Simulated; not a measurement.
# C2H6GaNO: inputs that go wrong

3 inputs were typed for C2H6GaNO. Each is run as it stands; the log then has to tell whether the result can be used.

Program: an electronic-structure code, Gaussian basis. Level of theory: the settings change from run to run. These are calculated values, not measurements.

### Step 1. The relaxed structure

The geometry comes from an earlier relaxation with PBE0-D4 in a triple-zeta def2 set; it is a stationary point, not always the lowest conformer.

11 atoms, charge 0, spin multiplicity 1.

Atoms are counted from 1 here; the program's logs count them from 0.

Bond lengths: N1–C2 1.452 Å, N1–Ga5 2.107 Å, N1–H6 1.015 Å, N1–H7 1.015 Å, C2–C3 1.344 Å, C2–H8 1.080 Å, C3–O4 1.308 Å, C3–H9 1.090 Å, O4–Ga5 1.896 Å, Ga5–H10 1.568 Å, Ga5–H11 1.568 Å. Angles: C2–N1–Ga5 103.1°, C2–N1–H6 112.0°, C2–N1–H7 112.0°, Ga5–N1–H6 111.3°, Ga5–N1–H7 111.3°, H6–N1–H7 107.2°, N1–C2–C3 116.1°, N1–C2–H8 119.6°, C3–C2–H8 124.3°, C2–C3–O4 124.2°, C2–C3–H9 119.6°, O4–C3–H9 116.2°, C3–O4–Ga5 110.9°, N1–Ga5–O4 85.7°, N1–Ga5–H10 106.1°, N1–Ga5–H11 106.1°, O4–Ga5–H10 112.3°, O4–Ga5–H11 112.3° and more.

### Step 2. Attempt 1

File in.yaml:

```yaml
crystal:
  periodic: [false, false, false]
  atoms:
    - {symbol: N, position_ang: [0.146360, 0.666631, 0.813993]}
    - {symbol: C, position_ang: [-0.091565, -0.757850, 0.965815]}
    - {symbol: C, position_ang: [-0.255549, -1.454886, -0.171284]}
    - {symbol: O, position_ang: [-0.212569, -0.929037, -1.368007]}
    - {symbol: Ga, position_ang: [0.109728, 0.936705, -1.275274]}
    - {symbol: H, position_ang: [1.039779, 0.947218, 1.206790]}
    - {symbol: H, position_ang: [-0.570030, 1.222932, 1.270634]}
    - {symbol: H, position_ang: [-0.126615, -1.189869, 1.955088]}
    - {symbol: H, position_ang: [-0.437482, -2.528913, -0.123363]}
    - {symbol: H, position_ang: [-1.176696, 1.778373, -1.582657]}
    - {symbol: H, position_ang: [1.574630, 1.308686, -1.691745]}
basis:
  gaussian: {orbitals: "6-31G*"}
total_charge: -2
magnetization: {spin_polarized: true, initial_magnetization: 0}
hamiltonian: {xc: {name: CAM-B3LYP}}
output: {forces: true}
```

Started as:

```console
$ dft run in.yaml --threads 4 --pin off --events-out ev --progress --plain --max-ram 10444MiB
```

The program printed (excerpt; [...] marks lines left out):

```text
Functional definition: CAM-B3LYP
  name "CAM-B3LYP"
  cite "Yanai, Tew & Handy, Chem. Phys. Lett. 393, 51 (2004) doi:10.1016/j.cplett.2004.06.011"
  cite "Iikura, Tsuneda, Yanai & Hirao, J. Chem. Phys. 115, 3540 (2001) doi:10.1063/1.1383587"
  cite "Becke, Phys. Rev. A 38, 3098 (1988) doi:10.1103/PhysRevA.38.3098"
  cite "Lee, Yang & Parr, Phys. Rev. B 37, 785 (1988) doi:10.1103/PhysRevB.37.785"
  cite "Vosko, Wilk & Nusair, Can. J. Phys. 58, 1200 (1980) doi:10.1139/p80-159"
[...]
  # Exact exchange under (alpha + beta erf(omega r))/r, Becke's under what is left of 1/r.
[...]
1057 factors; integrals over basis functions are off by at most 1.0e-3 eV
336 factors; integrals over basis functions are off by at most 4.8e-6 eV
[...]
mean field -58071.79917931 eV, -2134.0992573605 hartree, gradient 4.9e-7 eV, S^2 0.081347; 7 other end points of the search recorded, 0 dependent functions left out
[...]
reference -58071.79931788 eV, -2134.0992624527 hartree; 33, 33 occupied and 74, 74 virtual orbitals, 1057 factors
Total energy: -58071.79931788 eV, -2134.0992624527 hartree
Atom 0 at     0.146360     0.666631     0.813993 Å, force    -0.294678    -1.673945    -0.208893 eV/Å
Atom 1 at    -0.091565    -0.757850     0.965815 Å, force     0.025241     0.079081     0.282625 eV/Å
Atom 2 at    -0.255549    -1.454886    -0.171284 Å, force     0.052287     0.325433    -0.086319 eV/Å
Atom 3 at    -0.212569    -0.929037    -1.368007 Å, force    -0.235673    -1.491375     0.483994 eV/Å
Atom 4 at     0.109728     0.936705    -1.275274 Å, force     0.369564     2.283504    -0.523406 eV/Å
Atom 5 at     1.039779     0.947218     1.206790 Å, force     1.027070     0.511175    -0.036193 eV/Å
Atom 6 at    -0.570030     1.222932     1.270634 Å, force    -0.798718     0.824021     0.036010 eV/Å
Atom 7 at    -0.126615    -1.189869     1.955088 Å, force    -0.073435    -0.463927     0.154615 eV/Å
Atom 8 at    -0.437482    -2.528913    -0.123363 Å, force    -0.084608    -0.497646     0.016004 eV/Å
Atom 9 at    -1.176696     1.778373    -1.582657 Å, force    -0.278099     0.100478    -0.047907 eV/Å
Atom 10 at     1.574630     1.308686    -1.691745 Å, force     0.291048     0.003201    -0.070531 eV/Å
Dipole moment:    -0.185840    -1.366682     1.208050 e Å
```

Run time: 9.5 s. Hardware: 4 threads of Intel Xeon 6975P-C, shared host; peak memory 0.48 GiB.

What is wrong: It ended without an error, which proves nothing about the input. The charge is far from anything that the molecule holds. It asks for charge -2; the species has 0. Its energy belongs to another ion. Cure: type the charge that the molecule really has.

### Step 3. Attempt 2

File in.yaml:

```yaml
crystal:
  periodic: [false, false, false]
  atoms:
    - {symbol: N, position_ang: [0.321992, 1.466589, 1.790785]}
    - {symbol: C, position_ang: [-0.201444, -1.667269, 2.124793]}
    - {symbol: C, position_ang: [-0.562209, -3.200749, -0.376824]}
    - {symbol: O, position_ang: [-0.467651, -2.043881, -3.009616]}
    - {symbol: Ga, position_ang: [0.241401, 2.060751, -2.805604]}
    - {symbol: H, position_ang: [2.287514, 2.083879, 2.654939]}
    - {symbol: H, position_ang: [-1.254067, 2.690449, 2.795394]}
    - {symbol: H, position_ang: [-0.278554, -2.617712, 4.301193]}
    - {symbol: H, position_ang: [-0.962459, -5.563609, -0.271398]}
    - {symbol: H, position_ang: [-2.588730, 3.912422, -3.481846]}
    - {symbol: H, position_ang: [3.464185, 2.879109, -3.721839]}
basis:
  gaussian: {orbitals: def2-TZVPD}
hamiltonian: {xc: {name: B2GP-PLYP}}
```

Same command.

The program printed (excerpt; [...] marks lines left out):

```text
Functional definition: B2GP-PLYP
  name "B2GP-PLYP"
  cite "Karton, Tarnopolsky, Lamère, Schatz & Martin, J. Phys. Chem. A 112, 12868 (2008) doi:10.1021/jp801805p"
  cite "Becke, Phys. Rev. A 38, 3098 (1988) doi:10.1103/PhysRevA.38.3098"
  cite "Lee, Yang & Parr, Phys. Rev. B 37, 785 (1988) doi:10.1103/PhysRevB.37.785"
[...]
1724 factors; integrals over basis functions are off by at most 1.1e-3 eV
[...]
mean field -58007.20224743 eV, -2131.7253638993 hartree, gradient 6.8e-6 eV, S^2 0.000000; 6 other end points of the search recorded, 0 dependent functions left out; unrestricted orbitals would lower it
13 core orbitals not correlated: weight in the atoms' cores, before any rotation towards them, 1.000 or more for the frozen orbitals, at most 0.000 for the correlated occupied ones
reference -58007.20250308 eV, -2131.7253732943 hartree; 19, 19 occupied and 227, 227 virtual orbitals, 1724 factors
second order -42.40768442 eV of doubles, -0.00000000 eV of singles
Total energy: -58022.46926948 eV, -2132.2864166110 hartree
```

Run time: 17 s. Hardware: 4 threads of Intel Xeon 6975P-C, shared host; peak memory 0.84 GiB.

**Diagnosis.** The run converged, but a converged run isn't a right one. The geometry is stretched to more than twice its size. The shortest distance is 2.23 Å (N1–H7), against 1.02 Å in the relaxed molecule. Its energy is no property of the relaxed molecule. To mend it, use the relaxed coordinates.

### Step 4. Attempt 3

File in.yaml:

```yaml
crystal:
  periodic: [false, false, false]
  atoms:
    - {symbol: N, position_ang: [0.146360, 0.666631, 0.813993]}
    - {symbol: C, position_ang: [-0.091565, -0.757850, 0.965815]}
    - {symbol: C, position_ang: [-0.255549, -1.454886, -0.171284]}
    - {symbol: O, position_ang: [-0.212569, -0.929037, -1.368007]}
    - {symbol: Ga, position_ang: [0.109728, 0.936705, -1.275274]}
    - {symbol: H, position_ang: [1.039779, 0.947218, 1.206790]}
    - {symbol: H, position_ang: [-0.570030, 1.222932, 1.270634]}
    - {symbol: H, position_ang: [-0.126615, -1.189869, 1.955088]}
    - {symbol: H, position_ang: [-0.437482, -2.528913, -0.123363]}
    - {symbol: H, position_ang: [-1.176696, 1.778373, -1.582657]}
    - {symbol: H, position_ang: [1.574630, 1.308686, -1.691745]}
basis:
  gaussian: {orbitals: 6-31G, nuclear_model: gaussian}
total_charge: -3
magnetization: {spin_polarized: true, initial_magnetization: 1}
hamiltonian: {xc: {name: revPBE0}, dispersion: d4}
```

Same command.

The program printed (excerpt; [...] marks lines left out):

```text
Functional definition: revPBE0
  name "revPBE0"
  cite "Zhang & Yang, Phys. Rev. Lett. 80, 890 (1998) doi:10.1103/PhysRevLett.80.890"
  cite "Adamo & Barone, J. Chem. Phys. 110, 6158 (1999) doi:10.1063/1.478522"
  cite "Perdew, Burke & Ernzerhof, Phys. Rev. Lett. 77, 3865 (1996) doi:10.1103/PhysRevLett.77.3865"
[...]
906 factors; integrals over basis functions are off by at most 5.6e-4 eV
[...]
a density is far from that of the atoms, so the factors are made again for it
992 factors; integrals over basis functions are off by at most 4.6e-4 eV
[...]
mean field -58050.83289173 eV, -2133.3287605032 hartree, gradient 9.4e-6 eV, S^2 0.753626; 0 other end points of the search recorded, 0 dependent functions left out
reference -58050.83293416 eV, -2133.3287620626 hartree; 34, 33 occupied and 43, 44 virtual orbitals, 992 factors
Total energy: -58051.90828807 eV, -2133.3682805899 hartree
```

Run time: 7.5 s. Hardware: 4 threads of Intel Xeon 6975P-C, shared host; peak memory 0.48 GiB.

Diagnosis: It ended without an error, which proves nothing about the input. The charge is far from anything that the molecule holds. The typed spin has to follow the charge. It asks for charge -3; the species has 0. Its energy belongs to another ion. To mend it, type the charge that the molecule really has.

### Step 5. How the tries ended

```
attempt                 level      ended                                                    cause   time
      1      CAM-B3LYP/6-31G*  converged  the charge is far from anything that the molecule holds  9.5 s
      2  B2GP-PLYP/def2-TZVPD  converged    the geometry is stretched to more than twice its size   17 s
      3         revPBE0/6-31G  converged  the charge is far from anything that the molecule holds  7.5 s
```

In words: 3 converged. The dangerous case is the input that converges on a wrong geometry, charge, spin, basis or grid: often only a look at the input shows it.

A small anion of this charge may not be bound in the gas phase; the finite basis can hold electrons that would leave.
